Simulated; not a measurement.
# LuInPd (P-62m): equation of state with a fit from a Python script

Wanted for LuInPd (P-62m): an equation of state with a fit.

Program: an electronic-structure code through its Python package. Level of theory: DFT PBEsol, plane waves, PAW. These are calculated values, not measurements.

## 1. Starting point

The structure is hexagonal, space group P-62m (No. 189). The conventional cell has a = 7.623 Å, b = 7.623 Å, c = 3.709 Å, α = 90.00°, β = 90.00°, γ = 120.00°. Lu (site symmetry m2m) is surrounded by 5 Pd at 2.97 to 3.09 Å and 6 In at 3.13 to 3.29 Å. In (site symmetry m2m) is surrounded by 4 Pd at 2.73 to 2.84 Å and 2 Lu at 3.13 Å. Pd (site symmetry -6) is surrounded by 3 In at 2.84 Å and 6 Lu at 2.97 Å. Pd (site symmetry -62m) is surrounded by 6 In at 2.73 Å and 3 Lu at 3.09 Å.

No structure file is read: the coordinates are typed or built in the script.

## 2. The script

The input, eos_luinpd.py:

```python
"""Bulk modulus of LuInPd from an E(V) curve."""

import warnings

import dft as az
import numpy as np

VECTORS = np.array([
    [7.622588, 0.0, 0.0],
    [-3.811294, 6.601355, 0.0],
    [0.0, 0.0, 3.709431],
])
SITES = [
    ("Lu", (0.0, 0.406002, 0.5)),
    ("Lu", (0.593998, 0.593998, 0.5)),
    ("Lu", (0.406002, 0.0, 0.5)),
    ("In", (0.0, 0.736319, 0.0)),
    ("In", (0.263681, 0.263681, 0.0)),
    ("In", (0.736319, 0.0, 0.0)),
    ("Pd", (1 / 3, 2 / 3, 0.0)),
    ("Pd", (2 / 3, 1 / 3, 0.0)),
    ("Pd", (0.0, 0.0, 0.5)),
]


def make_crystal(cell):
    crystal = az.Crystal(lattice=az.Lattice.of(cell))
    for symbol, position in SITES:
        crystal = crystal.atom(symbol, position)
    return crystal


def main() -> None:
    warnings.simplefilter("ignore", az.DeckWarning)

    # uniform scaling of the cell
    volumes, energies = [], []
    for scale in np.linspace(0.94, 1.06, 7):
        cell = VECTORS * scale ** (1 / 3)
        model = (
            make_crystal(cell).calculation()
            .functional("PBEsol")
            .occupations("methfessel_paxton", width=100 * az.meV)
            .scf(tolerance=1e-10)
            .basis(500)
            .kpoints(4, 4, 7)
        )
        report = model.run(threads=1, pin="off").report
        volumes.append(abs(np.linalg.det(cell)) / len(SITES))
        energies.append(report["free_energy_ev"] / len(SITES))
        print(f"V = {volumes[-1]:8.4f} A^3/atom  F = {energies[-1]:.5f} eV/atom")

    # third-order Birch-Murnaghan: a cubic in V^(-2/3)
    x = np.array(volumes) ** (-2 / 3)
    poly = np.polynomial.Polynomial.fit(x, energies, 3).convert()
    roots = poly.deriv().roots()
    x0 = min((r.real for r in roots if abs(r.imag) < 1e-9 and poly.deriv(2)(r.real) > 0), key=lambda r: abs(r - x.mean()))
    v0 = x0 ** -1.5
    b0 = 4 / 9 * poly.deriv(2)(x0) * v0 ** (-7 / 3) * 160.21766
    b1 = 4 + 2 / 3 * x0 * poly.deriv(3)(x0) / poly.deriv(2)(x0)
    print(f"V0 = {v0:.4f} A^3/atom, B0 = {b0:.1f} GPa, dB/dP = {b1:.2f}")


if __name__ == "__main__":
    main()
```

## 3. Launch

On the command line:

```sh
$ python eos_luinpd.py
```

Output:

```text
V =  19.4952 A^3/atom  F = -9015.30928 eV/atom
V =  19.9100 A^3/atom  F = -9015.31833 eV/atom
V =  20.3248 A^3/atom  F = -9015.32117 eV/atom
V =  20.7396 A^3/atom  F = -9015.31848 eV/atom
V =  21.1544 A^3/atom  F = -9015.31084 eV/atom
V =  21.5692 A^3/atom  F = -9015.29881 eV/atom
V =  21.9840 A^3/atom  F = -9015.28286 eV/atom
V0 = 20.3221 A^3/atom, B0 = 104.7 GPa, dB/dP = 4.64
```

Run time: 2.5 min. Hardware: 1 thread of Intel Xeon 6975P-C (Granite Rapids), shared host; peak memory 0.73 GiB.

## 4. What each run gave

From the records of these 7 runs:

```csv
run,volume (Å³/atom),energy from run 3 (meV/atom),SCF cycles,CPU time (s)
1,19.495,11.89,13,20
2,19.910,2.84,12,20
3,20.325,0.00,13,23
4,20.740,2.70,13,21
5,21.154,10.33,12,20
6,21.569,22.36,12,20
7,21.984,38.31,12,21
```

Energies are free energies F = E - TS of the smeared occupations. 

## 5. Summary of results

| quantity | value |
| --- | --- |
| runs compared | 7 |
| range of energy | 38.31 meV/atom |
| lowest point, volume (Å³/atom) | 20.325 |
| equilibrium volume (fit) | 20.32 Å³/atom |
| bulk modulus (fit) | 105 GPa |

**Reading.** A third-order Birch-Murnaghan fit through the 7 points has its minimum at 20.32 Å³ an atom, 2.0 % below the typed cell, with a bulk modulus of 105 GPa and dB/dP = 4.6. From that minimum the energy rises by 11.9 meV an atom on the compressed side and 38.3 meV on the expanded side. Shape and fractional positions are held along the curve, so the bulk modulus is an upper value where they are free to relax. For a metal this k-point mesh is coarse: on a finer one energies can move by several to tens of meV an atom and pressures by half a GPa or more, differences at one mesh by less. The structure comes from a database of computed cells and needn't be a stable or known phase.
